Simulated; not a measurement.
# TiNCl: relaxation and properties

The task, for TiNCl: find the equilibrium cell, see whether it has a gap, which orbitals make up the states near it and how charge is shared, locate the band edges and the effective masses and compute the optical spectrum.

Program: an electronic-structure code. Level of theory: DFT PBE+D3(BJ), scalar-relativistic, plane waves, PAW. These are calculated values, not measurements.

### Step 1. The system as given

Symmetry: Pmmn, No. 59, orthorhombic system. The conventional cell has a = 3.258 Å, b = 3.937 Å, c = 7.803 Å, α = 90.00°, β = 90.00°, γ = 90.00°. Ti (site symmetry mm2) has 4 N at 2.01 Å and 2 Cl at 2.42 Å as nearest neighbours. N (site symmetry mm2) has 4 Ti at 2.01 Å as nearest neighbours. Around Cl (site symmetry mm2) lie 2 Ti at 2.42 Å.

As a file:

```cif
data_structure
_symmetry_space_group_name_H-M 'Pmmn:1'
_symmetry_Int_Tables_number 59
_cell_length_a 3.2580
_cell_length_b 3.9370
_cell_length_c 7.8030
_cell_angle_alpha 90.000
_cell_angle_beta 90.000
_cell_angle_gamma 90.000
_cell_volume 100.09
loop_
_atom_site_label
_atom_site_type_symbol
_atom_site_symmetry_multiplicity
_atom_site_Wyckoff_symbol
_atom_site_fract_x
_atom_site_fract_y
_atom_site_fract_z
_atom_site_occupancy
Ti1 Ti 2 b 0.00000 0.50000 0.10000 1
N1 N 2 a 0.50000 0.50000 0.95000 1
Cl1 Cl 2 a 0.50000 0.50000 0.33000 1
```

Source of the structure: the Crystallography Open Database.

### Step 2. Quick check of gap, pressure and forces

Input file input.yaml:

```yaml
crystal:
  lattice:
    - [3.258, 0.0, 0.0]
    - [0.0, 3.937, 0.0]
    - [0.0, 0.0, 7.803]
  atoms:
    - { symbol: Ti, position: [0.0, 0.5, 0.1] }
    - { symbol: Ti, position: [0.5, 0.0, 0.9] }
    - { symbol: "N", position: [0.5, 0.5, 0.95] }
    - { symbol: "N", position: [0.0, 0.0, 0.05] }
    - { symbol: Cl, position: [0.5, 0.5, 0.33] }
    - { symbol: Cl, position: [0.0, 0.0, 0.67] }
basis:
  ecutwfc: 420
kpoints:
  mp_grid: { grid: [6, 4, 4] }
hamiltonian:
  xc: pbe
  dispersion: d3bj
scf:
  occupations: { method: gaussian, width: 0.1 }
output:
  forces: true
  stress: true
  eigenvalues: true
```

Started as:

```
$ dft run input.yaml --threads 4 --pin off --max-ram 10240MiB --backend cpu --events-out ev --progress --plain --runs-dir out
```

Log, shortened:

```text
Warning: RAYON_NUM_THREADS=4 ignored (pool sized by the plan → 4); use --threads N
[...]
Pseudopotentials: kind: paw
Pseudopotential: Ti, paw, valence charge 12, recommended cutoff 420 eV (normal), Ti.paw
Pseudopotential: N, paw, valence charge 5, recommended cutoff 420 eV (normal), N.paw
Pseudopotential: Cl, paw, valence charge 7, recommended cutoff 420 eV (normal), Cl.paw
Functional definition: PBE
[...]
Crystal: 6 atoms, lattice volume = 100.087 Å³
Basis set: ecut = 420 eV, 1977 PW (Γ), exchange–correlation on 48×54×108 points (8 copies of the dense FFT grid, shifted against one another)
Bands: 30, of which v1, the nominal top of the filled ones, is band 24 counted from 1 (23 counted from 0)
Symmetry: 8 space group operations
[...]
SCF converged after 7 iterations
Free energy (F): -7937.226851 eV
[...]
E sigma→0 (E₀):  -7937.226851 eV
Entropy (-TS):   -0.000000 eV (-0.000 meV/atom)
Fermi energy:    6.960176 eV
[...]
--- Forces (eV/Å), atoms counted from 1 ---
  atom   1  Ti     0.00000000     0.00000000    -0.57285296
  atom   2  Ti    -0.00000000     0.00000000     0.57285296
  atom   3  N     -0.00000000     0.00000000    -0.01620126
  atom   4  N      0.00000000     0.00000000     0.01620126
  atom   5  Cl     0.00000000     0.00000000     0.36314726
  atom   6  Cl    -0.00000000     0.00000000    -0.36314726
[...]
--- Stress (GPa, compression-positive) ---
       -0.424696       0.000000      -0.000000
        0.000000      -1.510362      -0.000000
       -0.000000      -0.000000       1.220981
  P = ⅓ Tr σ = -0.2380 GPa (-2.380 kbar)
--- Band table (eV; the first three rows and the last of 36) ---
[...]
```

Run time: 1.7 s. Hardware: 4 threads of Arm Neoverse V1, shared host; peak memory 0.44 GiB.

Read-out: pressure -0.2 GPa, largest force 0.57 eV/Å, gap on this mesh 0.62 eV. By this gap the next run takes a mesh of 8×8×4 and a smearing of 0.02 eV.

[end of part 1 of 4]
